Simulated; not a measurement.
# Ta2C: energy landscapes, part 3 of 3

Aim: for Ta2C, disturb the structure and relax it again and break the symmetry and see whether a relaxation comes back.

DFT r2SCAN, scalar-relativistic, plane waves, PAW. Earlier steps stand in the parts before.

**7. Single point of the disturbed structure**

Contents of input.yaml:

```yaml
crystal:
  lattice:
    - [-3.1101644559, 0.0, 0.0]
    - [0.0, 0.0, -4.9422989471]
    - [0.0, -5.3869628574, 0.0]
  atoms:
    - { symbol: Ta, position: [0.5020499114, 0.7476175437, 0.1685511335] }
    - { symbol: Ta, position: [0.0020499114, 0.7476175437, 0.6685511335] }
    - { symbol: Ta, position: [0.0020499114, 0.2547447021, 0.3352178001] }
    - { symbol: Ta, position: [0.5020499114, 0.2547447021, 0.8352178001] }
    - { symbol: C, position: [0.4959001772, -0.0023622459, 0.4962310664] }
    - { symbol: C, position: [-0.0040998228, -0.0023622459, 0.9962310664] }
basis:
  ecutwfc: 500
kpoints:
  mp_grid: { grid: [12, 8, 6] }
hamiltonian:
  xc: r2scan
scf:
  occupations: { method: gaussian, width: 0.15 }
output:
  forces: true
  stress: true
  eigenvalues: true
```

Started as:

```bash
dft run input.yaml --threads 2 --pin off --max-ram 5120MiB --backend cpu --events-out ev --progress --plain --runs-dir out
```

The log of the run, cut to the lines that bear on the results:

```text
Warning: RAYON_NUM_THREADS=2 ignored (pool sized by the plan → 2); use --threads N
[...]
Pseudopotentials: kind: paw
Pseudopotential: Ta, paw, valence charge 13, recommended cutoff 500 eV (meta_gga), Ta.paw
Pseudopotential: C, paw, valence charge 4, recommended cutoff 500 eV (meta_gga), C.paw
Functional definition: r2SCAN
[...]
Crystal: 6 atoms, lattice volume = 82.805 Å³
[...]
  atom   3  Ta     0.17777094     0.26964893     0.14105653
  atom   4  Ta     0.17777094     0.26964893     0.14105653
  atom   5  C     -0.34859495    -0.55231369    -0.29935552
  atom   6  C     -0.34859495    -0.55231369    -0.29935552
[...]
--- Stress (GPa, compression-positive) ---
        0.100477      -0.000362      -0.027548
       -0.000362       0.279572       0.128508
       -0.027548       0.128507       0.027345
  P = ⅓ Tr σ = 0.1358 GPa (1.358 kbar)
--- Band table (eV; the first three rows and the last of 292) ---
[...]
```

It took 37 s on 2 threads of Intel Xeon 6975P-C (Granite Rapids), shared host; peak memory 1.1 GiB.

**8. Relaxation of the disturbed structure**

input.yaml, as its differences from that of step 7:

```diff
@@ -24 +24,6 @@
   eigenvalues: true
+relax:
+  adjacent_minimum: "off"
+  f_tol: 0.01
+  max_steps: 80
+  cell: { stress_tol: 0.1 }
```

Started as:

```bash
dft run input.yaml --threads 2 --pin off --max-ram 5120MiB --backend cpu --events-out ev --progress --plain --runs-dir out
```

The log of the run:

```text
Warning: RAYON_NUM_THREADS=2 ignored (pool sized by the plan → 2); use --threads N
[... 10 set-up lines as earlier in the session ...]
Crystal: 6 atoms, lattice volume = 82.805 Å³
Basis set: ecut = 500 eV, 2131 PW (Γ), exchange–correlation on 96×160×160 points (64 copies of the dense FFT grid, shifted against one another)
Bands: 36, of which v1, the nominal top of the filled ones, is band 30 counted from 1 (29 counted from 0)
Symmetry: 2 space group operations
[... 1 set-up line as earlier in the session ...]
k-points: 292 of 576 (time reversal used)
[... 10 set-up lines as earlier in the session ...]
SCF iter   1: F=—  HF=-40284.661019 eV  |F-HF|=—  |Δ(HF+E_count)|=         —  Δρ=9.39e-3  dr2=5.17e-2  dr2_τ=3.68e-1  ethr=1.77e-3  ⟨swp⟩=5.3  Hψ=41645  notcnv=0
preconditioner: auto → Kerker (q_TF=auto, 2.586 Å⁻¹)  [metal: Δε(μ)=0.019 eV  Ē_g=7.102 eV  σ=0.150 eV  W_gap=0.07  n_scr=22 (ndim 8)  ℏωp=21.6 eV  f_vac=0.000  D(μ)=1.11/eV (n_scr^D=4)]
SCF iter   2: F=—  HF=-40284.777563 eV  |F-HF|=—  |Δ(HF+E_count)|=   1.17e-1  Δρ=6.42e-3  dr2=2.41e-2  dr2_τ=1.59e-3  ethr=8.62e-5  ⟨swp⟩=2.6  Hψ=20323  notcnv=0  defer=3
SCF iter   3: F=—  HF=-40284.781236 eV  |F-HF|=—  |Δ(HF+E_count)|=   3.67e-3  Δρ=1.60e-3  dr2=3.58e-3  dr2_τ=1.55e-4  ethr=4.01e-5  ⟨swp⟩=2.0  Hψ=14237  notcnv=0  defer=3
SCF iter   4: F=—  HF=-40284.780677 eV  |F-HF|=—  |Δ(HF+E_count)|=   5.58e-4  Δρ=6.34e-4  dr2=4.18e-4  dr2_τ=6.78e-5  ethr=5.97e-6  ⟨swp⟩=2.0  Hψ=14282  notcnv=0  defer=3
SCF iter   5: F=—  HF=-40284.780658 eV  |F-HF|=—  |Δ(HF+E_count)|=   1.93e-5  Δρ=2.13e-4  dr2=4.94e-5  dr2_τ=2.33e-6  ethr=6.96e-7  ⟨swp⟩=2.0  Hψ=14243  notcnv=0  defer=3
SCF iter   6: F=—  HF=-40284.780652 eV  |F-HF|=—  |Δ(HF+E_count)|=   6.57e-6  Δρ=4.44e-5  dr2=3.05e-6  dr2_τ=1.47e-7  ethr=8.23e-8  ⟨swp⟩=2.0  Hψ=13584  notcnv=0  defer=3
SCF iter   7: F=—  HF=-40284.780651 eV  |F-HF|=—  |Δ(HF+E_count)|=   1.27e-7  Δρ=1.83e-5  dr2=3.49e-7  dr2_τ=2.68e-8  ethr=5.08e-9  ⟨swp⟩=2.0  Hψ=14544  notcnv=0  defer=3
SCF iter   8: F=-40284.780651 eV  HF=-40284.780651 eV  |F-HF|=1.08e-8  |Δ(HF+E_count)|=   1.13e-8  Δρ=6.20e-6  dr2=3.36e-8  dr2_τ=1.82e-9  ethr=1.67e-10  ⟨swp⟩=9.7  Hψ=46273  notcnv=0
SCF 1 converged in 8 iterations: F = -40284.780651 eV  dr2 = 3.36e-8
relax step   1: F+E_penalty+E_count = -40284.78065139 eV  Δ(F+E_penalty+E_count) = +0.000e0 eV  max|allowed force component| = 5.523e-1 eV/Å  Δτ_max = 0.0000 Å  P = +0.136 GPa  Ω = 82.805 Å³  (8 SCF iters, dr2 threshold 1.00e-7 eV, accepted)
Crystal: 6 atoms, lattice volume = 82.825 Å³
[... 2 set-up lines as earlier in the session ...]
iter 1 solved again at ethr=9.49e-6 eV; its pass at ethr=3.10e-3 eV (dr2=5.69e-3 eV) is discarded
SCF iter   1: F=—  HF=-40284.791931 eV  |F-HF|=—  |Δ(HF+E_count)|=         —  Δρ=2.71e-3  dr2=5.77e-3  dr2_τ=4.77e-2  ethr=9.49e-6  ⟨swp⟩=2.2  Hψ=49739  notcnv=0
preconditioner: auto → Kerker (q_TF=auto, 2.586 Å⁻¹)  [metal: Δε(μ)=0.025 eV  Ē_g=7.086 eV  σ=0.150 eV  W_gap=0.09  n_scr=22 (ndim 8)  ℏωp=21.6 eV  f_vac=0.000  D(μ)=1.11/eV (n_scr^D=4)]
SCF iter   2: F=—  HF=-40284.808491 eV  |F-HF|=—  |Δ(HF+E_count)|=   1.66e-2  Δρ=1.64e-3  dr2=2.03e-3  dr2_τ=3.63e-5  ethr=9.49e-6  ⟨swp⟩=2.0  Hψ=18040  notcnv=0
SCF iter   3: F=—  HF=-40284.808040 eV  |F-HF|=—  |Δ(HF+E_count)|=   4.51e-4  Δρ=2.45e-4  dr2=4.52e-5  dr2_τ=1.98e-5  ethr=3.38e-6  ⟨swp⟩=2.0  Hψ=14472  notcnv=0
SCF iter   4: F=—  HF=-40284.808059 eV  |F-HF|=—  |Δ(HF+E_count)|=   1.94e-5  Δρ=1.20e-4  dr2=7.47e-6  dr2_τ=3.93e-7  ethr=7.53e-8  ⟨swp⟩=3.0  Hψ=20433  notcnv=0
SCF iter   5: F=—  HF=-40284.808063 eV  |F-HF|=—  |Δ(HF+E_count)|=   3.44e-6  Δρ=2.55e-5  dr2=8.22e-7  dr2_τ=2.49e-7  ethr=1.25e-8  ⟨swp⟩=2.0  Hψ=14588  notcnv=0
SCF iter   6: F=-40284.808063 eV  HF=-40284.808063 eV  |F-HF|=6.27e-9  |Δ(HF+E_count)|=   1.69e-8  Δρ=5.61e-6  dr2=3.38e-8  dr2_τ=3.75e-9  ethr=1.00e-9  ⟨swp⟩=6.9  Hψ=42299  notcnv=0
SCF 2 converged in 6 iterations: F = -40284.808063 eV  dr2 = 3.38e-8
relax step   2: F+E_penalty+E_count = -40284.80806289 eV  Δ(F+E_penalty+E_count) = -2.741e-2 eV  max|allowed force component| = 1.000e-1 eV/Å  Δτ_max = 0.0217 Å  P = +0.021 GPa  Ω = 82.825 Å³  energy of the carried Pulay correction = -7.722e-6 eV  (6 SCF iters, dr2 threshold 6.00e-7 eV, accepted)
Crystal: 6 atoms, lattice volume = 82.935 Å³
iter 1 solved again at ethr=2.89e-6 eV; its pass at ethr=3.10e-3 eV (dr2=1.74e-3 eV) is discarded
SCF iter   1: F=—  HF=-40284.803463 eV  |F-HF|=—  |Δ(HF+E_count)|=         —  Δρ=1.07e-3  dr2=1.57e-3  dr2_τ=1.22e-2  ethr=2.89e-6  ⟨swp⟩=2.1  Hψ=52965  notcnv=0
preconditioner: auto → Kerker (q_TF=auto, 2.585 Å⁻¹)  [metal: Δε(μ)=0.004 eV  Ē_g=7.062 eV  σ=0.150 eV  W_gap=0.02  n_scr=22 (ndim 8)  ℏωp=21.6 eV  f_vac=0.000  D(μ)=1.12/eV (n_scr^D=4)]
SCF iter   2: F=—  HF=-40284.808529 eV  |F-HF|=—  |Δ(HF+E_count)|=   5.07e-3  Δρ=6.34e-4  dr2=4.84e-4  dr2_τ=9.98e-6  ethr=2.62e-6  ⟨swp⟩=2.0  Hψ=18053  notcnv=0
SCF iter   3: F=—  HF=-40284.808476 eV  |F-HF|=—  |Δ(HF+E_count)|=   5.31e-5  Δρ=1.86e-4  dr2=3.96e-5  dr2_τ=5.48e-6  ethr=8.07e-7  ⟨swp⟩=2.0  Hψ=14601  notcnv=0
SCF iter   4: F=—  HF=-40284.808471 eV  |F-HF|=—  |Δ(HF+E_count)|=   5.28e-6  Δρ=6.69e-5  dr2=8.80e-6  dr2_τ=5.25e-7  ethr=6.60e-8  ⟨swp⟩=2.0  Hψ=14562  notcnv=0
SCF iter   5: F=—  HF=-40284.808470 eV  |F-HF|=—  |Δ(HF+E_count)|=   9.63e-7  Δρ=2.81e-5  dr2=9.92e-7  dr2_τ=6.46e-8  ethr=1.47e-8  ⟨swp⟩=2.0  Hψ=14198  notcnv=0
SCF iter   6: F=-40284.808470 eV  HF=-40284.808470 eV  |F-HF|=5.20e-8  |Δ(HF+E_count)|=   2.57e-8  Δρ=1.12e-5  dr2=1.42e-7  dr2_τ=1.39e-8  ethr=1.00e-9  ⟨swp⟩=6.8  Hψ=44377  notcnv=0
SCF 3 converged in 6 iterations: F = -40284.808470 eV  dr2 = 1.42e-7
relax step   3: F+E_penalty+E_count = -40284.80846952 eV  Δ(F+E_penalty+E_count) = -4.066e-4 eV  max|allowed force component| = 9.787e-2 eV/Å  Δτ_max = 0.0080 Å  P = -0.601 GPa  Ω = 82.935 Å³  energy of the carried Pulay correction = -4.977e-5 eV  (6 SCF iters, dr2 threshold 6.00e-7 eV, accepted)
Crystal: 6 atoms, lattice volume = 82.739 Å³
iter 1 solved again at ethr=1.79e-6 eV; its pass at ethr=3.10e-3 eV (dr2=1.08e-3 eV) is discarded
SCF iter   1: F=—  HF=-40284.807379 eV  |F-HF|=—  |Δ(HF+E_count)|=         —  Δρ=6.81e-4  dr2=8.84e-4  dr2_τ=4.06e-3  ethr=1.79e-6  ⟨swp⟩=2.8  Hψ=52412  notcnv=0
preconditioner: auto → Kerker (q_TF=auto, 2.586 Å⁻¹)  [metal: Δε(μ)=0.026 eV  Ē_g=7.092 eV  σ=0.150 eV  W_gap=0.10  n_scr=22 (ndim 8)  ℏωp=21.6 eV  f_vac=0.000  D(μ)=1.12/eV (n_scr^D=4)]
SCF iter   2: F=—  HF=-40284.809347 eV  |F-HF|=—  |Δ(HF+E_count)|=   1.97e-3  Δρ=4.04e-4  dr2=2.83e-4  dr2_τ=3.31e-6  ethr=1.47e-6  ⟨swp⟩=2.0  Hψ=16759  notcnv=0
SCF iter   3: F=—  HF=-40284.809309 eV  |F-HF|=—  |Δ(HF+E_count)|=   3.87e-5  Δρ=1.90e-4  dr2=3.45e-5  dr2_τ=4.03e-6  ethr=4.71e-7  ⟨swp⟩=2.0  Hψ=14609  notcnv=0
SCF iter   4: F=—  HF=-40284.809302 eV  |F-HF|=—  |Δ(HF+E_count)|=   6.53e-6  Δρ=7.15e-5  dr2=7.94e-6  dr2_τ=1.06e-7  ethr=5.76e-8  ⟨swp⟩=2.0  Hψ=13646  notcnv=0
SCF iter   5: F=-40284.809300 eV  HF=-40284.809300 eV  |F-HF|=2.02e-7  |Δ(HF+E_count)|=   1.87e-6  Δρ=2.00e-5  dr2=4.62e-7  dr2_τ=1.90e-8  ethr=1.00e-9  ⟨swp⟩=4.9  Hψ=49958  notcnv=0
SCF 4 converged in 5 iterations: F = -40284.809300 eV  dr2 = 4.62e-7
relax step   4: F+E_penalty+E_count = -40284.80930005 eV  Δ(F+E_penalty+E_count) = -8.305e-4 eV  max|allowed force component| = 2.013e-2 eV/Å  Δτ_max = 0.0036 Å  P = +0.263 GPa  Ω = 82.739 Å³  energy of the carried Pulay correction = +2.516e-5 eV  (5 SCF iters, dr2 threshold 6.00e-7 eV, accepted)
Crystal: 6 atoms, lattice volume = 82.809 Å³
iter 1 solved again at ethr=5.85e-8 eV; its pass at ethr=3.10e-3 eV (dr2=3.51e-5 eV) is discarded
SCF iter   1: F=—  HF=-40284.809291 eV  |F-HF|=—  |Δ(HF+E_count)|=         —  Δρ=1.71e-4  dr2=3.04e-5  dr2_τ=1.43e-4  ethr=5.85e-8  ⟨swp⟩=2.6  Hψ=54386  notcnv=0
preconditioner: auto → Kerker (q_TF=auto, 2.586 Å⁻¹)  [metal: Δε(μ)=0.036 eV  Ē_g=7.081 eV  σ=0.150 eV  W_gap=0.13  n_scr=22 (ndim 8)  ℏωp=21.6 eV  f_vac=0.000  D(μ)=1.12/eV (n_scr^D=4)]
SCF iter   2: F=—  HF=-40284.809402 eV  |F-HF|=—  |Δ(HF+E_count)|=   1.11e-4  Δρ=1.03e-4  dr2=1.03e-5  dr2_τ=2.04e-7  ethr=5.07e-8  ⟨swp⟩=2.0  Hψ=18047  notcnv=0
SCF iter   3: F=—  HF=-40284.809401 eV  |F-HF|=—  |Δ(HF+E_count)|=   9.22e-7  Δρ=4.34e-5  dr2=1.79e-6  dr2_τ=3.82e-7  ethr=1.71e-8  ⟨swp⟩=2.0  Hψ=14585  notcnv=0
SCF iter   4: F=-40284.809400 eV  HF=-40284.809400 eV  |F-HF|=7.87e-8  |Δ(HF+E_count)|=   3.45e-7  Δρ=1.52e-5  dr2=1.86e-7  dr2_τ=6.80e-9  ethr=6.47e-10  ⟨swp⟩=3.4  Hψ=39080  notcnv=0
SCF 5 converged in 4 iterations: F = -40284.809400 eV  dr2 = 1.86e-7
relax step   5: F+E_penalty+E_count = -40284.80940042 eV  Δ(F+E_penalty+E_count) = -1.004e-4 eV  max|allowed force component| = 7.350e-4 eV/Å  Δτ_max = 0.0006 Å  P = +0.001 GPa  Ω = 82.809 Å³  energy of the carried Pulay correction = -1.563e-6 eV  (4 SCF iters, dr2 threshold 3.88e-7 eV, accepted)
[... 1 set-up line as earlier in the session ...]
iter 1 solved again at ethr=1.33e-8 eV; its pass at ethr=3.10e-3 eV (dr2=7.99e-6 eV) is discarded
SCF iter   1: F=—  HF=-40284.809404 eV  |F-HF|=—  |Δ(HF+E_count)|=         —  Δρ=1.55e-5  dr2=1.91e-7  dr2_τ=7.26e-9  ethr=1.33e-8  ⟨swp⟩=4.1  Hψ=77286  notcnv=0
preconditioner: auto → Kerker (q_TF=auto, 2.586 Å⁻¹)  [metal: Δε(μ)=0.037 eV  Ē_g=7.082 eV  σ=0.150 eV  W_gap=0.14  n_scr=22 (ndim 8)  ℏωp=21.6 eV  f_vac=0.000  D(μ)=1.12/eV (n_scr^D=4)]
SCF iter   2: F=—  HF=-40284.809403 eV  |F-HF|=—  |Δ(HF+E_count)|=   3.80e-7  Δρ=8.02e-6  dr2=5.16e-8  dr2_τ=2.72e-9  ethr=3.19e-10  ⟨swp⟩=2.0  Hψ=14369  notcnv=0
SCF iter   3: F=—  HF=-40284.809403 eV  |F-HF|=—  |Δ(HF+E_count)|=   1.56e-9  Δρ=2.49e-6  dr2=5.63e-9  dr2_τ=3.69e-10  ethr=8.60e-11  ⟨swp⟩=2.0  Hψ=14431  notcnv=0
SCF iter   4: F=-40284.809403 eV  HF=-40284.809403 eV  |F-HF|=0.00e0  |Δ(HF+E_count)|=  4.37e-10  Δρ=3.57e-7  dr2=8.44e-11  dr2_τ=5.01e-12  ethr=1.00e-12  ⟨swp⟩=5.2  Hψ=49294  notcnv=0
SCF 6 converged in 4 iterations: F = -40284.809403 eV  dr2 = 8.44e-11
relax step   6: F+E_penalty+E_count = -40284.80940347 eV  Δ(F+E_penalty+E_count) = -3.050e-6 eV  max|allowed force component| = 7.263e-4 eV/Å  Δτ_max = 0.0000 Å  P = +0.001 GPa  Ω = 82.809 Å³  stress off target by 8.29e-3 GPa  SCF on the basis re-selected at this cell (its energy is not comparable with the rows above)  (4 SCF iters)
basis re-selected at this cell: Δ(F+E_penalty+E_count) = -3.050e-6 eV, ΔP = +0.000 GPa vs the last step (what re-selecting the basis moved, of the pressure what is left beyond the Pulay correction that the steps carried, after the strain that the cell walked since its last selection, with what the two solves' SCF thresholds leave and, on support functions, any second-order correction that the steps lacked; it is no measure of the basis error at this ecutwfc). This SCF's stress stands 8.29e-3 GPa from its target on what of the cell is left free (relax.cell.stress_tol is 1.00e-1 GPa) and its largest allowed force component is 7.26e-4 eV/Å (relax.f_tol is 1.00e-2 eV/Å): within both
SCF converged after 4 iterations
Free energy (F): -40284.809403 eV
Harris-Foulkes:  -40284.809403 eV  (|F-HF|=0.00e0)
Internal energy: -40284.796835 eV  (E = F + TS)
E sigma→0 (E₀):  -40284.803119 eV
Entropy (-TS):   -0.012568 eV (-2.095 meV/atom)
Fermi energy:    18.513679 eV
--- Per-component energies (eV) ---
  E_band       = -440.532836
  E_kinetic    = 1646.626878
  E_local      = -2371.480688  (includes V_loc(G=0)·N_el)
  E_nonlocal   = 109.385048
  E_hartree    = 820.327980
  E_xc         = -915.315254
  E_vxc        = -1021.718418  (∫ρ·V_xc dr)
  E_paw        = -33893.154289  (= ΣΔE_a)
  E_vpaw       = -495.003158  (= ΣTr[D̂ρ^β])
  E_aug_tail   = 0.000325  (compensation charges beyond the density's cutoff)
  E_vtau       = 51.001314  (kinetic-family band-sum trace: ∫τ·v_τ [+ j·A + Jᵃ·Aᵃ] dr)
  E_ewald      = -5678.112166
  E_core_change = -3.074669  (= ΣΔE_core)
  E_smearing   = -0.012568  (= −TS)
  E_closure    = -0.000000  (closes the sum)
  Σ components = -40284.809403   (vs F -40284.809403, Δ=0.00e0)
--- Forces (eV/Å), atoms counted from 1 ---
  atom   1  Ta     0.00010308    -0.00072732     0.00007410
  atom   2  Ta     0.00010308    -0.00072732     0.00007410
  atom   3  Ta    -0.00013481     0.00060337    -0.00014625
  atom   4  Ta    -0.00013481     0.00060337    -0.00014625
  atom   5  C      0.00002987     0.00012103     0.00007061
  atom   6  C      0.00002987     0.00012103     0.00007061
  max |Σ_I F_I| component: 5.85e-6 eV/Å
--- Stress (GPa, compression-positive) ---
        0.006346       0.002278       0.002460
        0.002278       0.001399      -0.004588
        0.002460      -0.004588      -0.005228
  P = ⅓ Tr σ = 0.0008 GPa (0.008 kbar)
--- Band table (eV; the first three rows and the last of 292) ---
  k-point 0: bands = ["-51.3304", "-51.2671", "-51.2566", "-51.2424", "-17.6709", "-17.5911", "-17.4182", "-17.2692", "-17.1582", "-16.9738", "-16.9632", "-16.9627", "-16.9296", "-16.8488", "-16.8485", "-16.7607", "4.6163", "6.3607", "11.3184", "11.3891", "13.8265", "14.2276", "14.6159", "14.6598", "14.6607", "14.9920", "16.3710", "18.0413", "18.5240", "19.0216", "19.0230", "19.6676", "19.6750", "20.9399", "20.9431", "21.3434"]
  k-point 1: bands = ["-51.3268", "-51.2727", "-51.2551", "-51.2421", "-17.6512", "-17.5505", "-17.3830", "-17.3123", "-17.1462", "-17.0053", "-16.9782", "-16.9425", "-16.9233", "-16.8902", "-16.8523", "-16.7678", "4.7488", "6.2724", "11.4512", "11.5186", "13.7537", "13.8984", "14.2852", "14.6807", "14.7559", "15.4894", "16.3448", "17.8917", "18.3437", "18.6758", "19.2049", "19.3372", "19.4431", "21.2145", "21.3739", "21.3870"]
  k-point 2: bands = ["-51.3164", "-51.2858", "-51.2513", "-51.2431", "-17.5948", "-17.4466", "-17.3974", "-17.2836", "-17.1210", "-17.1131", "-17.0168", "-17.0007", "-16.9065", "-16.8831", "-16.8648", "-16.7902", "5.1055", "6.0001", "11.6843", "12.0528", "12.9963", "13.4602", "14.4338", "14.6890", "15.1366", "15.7277", "16.3329", "17.2987", "17.6735", "18.3323", "19.2472", "19.5551", "19.8264", "20.3436", "21.1202", "21.7291"]
  k-point 291: bands = ["-51.2555", "-51.2555", "-51.2541", "-51.2541", "-17.6417", "-17.6417", "-17.6118", "-17.6118", "-17.0502", "-17.0501", "-17.0399", "-17.0399", "-17.0010", "-17.0009", "-16.9846", "-16.9845", "6.2504", "6.2504", "11.3897", "11.3898", "13.5627", "13.5628", "14.6666", "14.6669", "15.8754", "15.8755", "16.9851", "16.9852", "17.2751", "17.2753", "19.9639", "19.9641", "19.9939", "19.9942", "22.9687", "22.9687"]
--- Relaxed structure (5 steps of the walk, 5 accepted, 1 SCFs on fresh bases) ---
  F+E_penalty+E_count = -40284.80940347 eV   max|allowed force component| = 7.263e-4 eV/Å   (the final SCF, on the basis selected at the relaxed cell)
  cell:  # Å, volume = 82.8090 Å³
    - [-3.1108859047276867, 3.0152064708660432e-5, 2.9335001603224246e-5]
    - [4.661565315678393e-5, -0.0010914013035732977, -4.940918847829205]
    - [5.222490802740291e-5, -5.38748418159604, -0.0011895958435126884]
  atoms:
    - { symbol: Ta, position: [0.4999990612309546, 0.7464773832433623, 0.16678837086994844] }
    - { symbol: Ta, position: [-9.387690453924927e-7, 0.7464773832433624, 0.6667883708699485] }
    - { symbol: Ta, position: [5.814102809026996e-7, 0.25352205052807825, 0.3332107968072548] }
    - { symbol: Ta, position: [0.5000005814102809, 0.25352205052807825, 0.8332107968072547] }
    - { symbol: C, position: [0.5000003573587646, 5.661285594620339e-7, 0.5000008323227968] }
    - { symbol: C, position: [3.5735876448982384e-7, 5.661285594620339e-7, 1.0000008323227971] }
```

Run time: 3.6 min. Hardware: 2 threads of Intel Xeon 6975P-C (Granite Rapids), shared host; peak memory 1.2 GiB.

Step by step:

| step | energy from step 1 (eV/cell) | largest force component (eV/Å) | pressure (GPa) | volume (Å³) |
| --- | --- | --- | --- | --- |
| 1 | 0.0000 | 0.5523 | 0.14 | 82.80 |
| 2 | -0.0274 | 0.1000 | 0.02 | 82.83 |
| 3 | -0.0278 | 0.0979 | -0.60 | 82.94 |
| 4 | -0.0286 | 0.0201 | 0.26 | 82.74 |
| 5 | -0.0287 | 0.0007 | 0.00 | 82.81 |
| 6 | -0.0288 | 0.0007 | 0.00 | 82.81 |

Step 1 is the start. Step 6 repeats the geometry before it on a plane-wave basis chosen anew for that cell, so its energy need not be comparable with the rows above.

|  | before | after | change |
| --- | --- | --- | --- |
| a (Å) | 3.110 | 3.111 | 0.0 % |
| b (Å) | 4.942 | 4.941 | 0.0 % |
| c (Å) | 5.387 | 5.387 | 0.0 % |
| α (°) | 90.00 | 89.97 | 0.0 % |
| volume (Å³/atom) | 13.80 | 13.80 | 0.0 % |
| shortest distance (Å) | 2.155 | 2.189 | +1.6 % |
| space group (0.01 Å) | P1 | P-3m1 | changed |

**9. Outcome**

What follows sums up all 3 parts. Changes of volume or cell count from the first structure of part 1.

| quantity | value |
| --- | --- |
| cost of the disturbance (symmetry broken, then relaxed, step 3) | 357.8 meV/atom |
| end of the relaxation, from the reference (symmetry broken, then relaxed, step 3) | -0.0 meV/atom |
| final space group (symmetry broken, then relaxed, step 3) | P-3m1 (tolerance 0.05 Å; reference P-3m1) |
| volume change (symmetry broken, then relaxed, step 3) | -0.01 % |
| cost of the disturbance (test of stability by relaxation, step 6) | 4.8 meV/atom |
| end of the relaxation, from the reference (test of stability by relaxation, step 6) | -0.0 meV/atom |
| final space group (test of stability by relaxation, step 6) | P-3m1 (tolerance 0.05 Å; reference P-3m1) |
| volume change (test of stability by relaxation, step 6) | +0.00 % |

In words: Symmetry broken, then relaxed, step 3: it comes back to the reference (within 1.5 meV/atom), so the structure resists this disturbance. Test of stability by relaxation, step 6: it comes back to the reference (within 1.5 meV/atom), so the structure resists this disturbance. Spin-orbit coupling is left out for Ta.
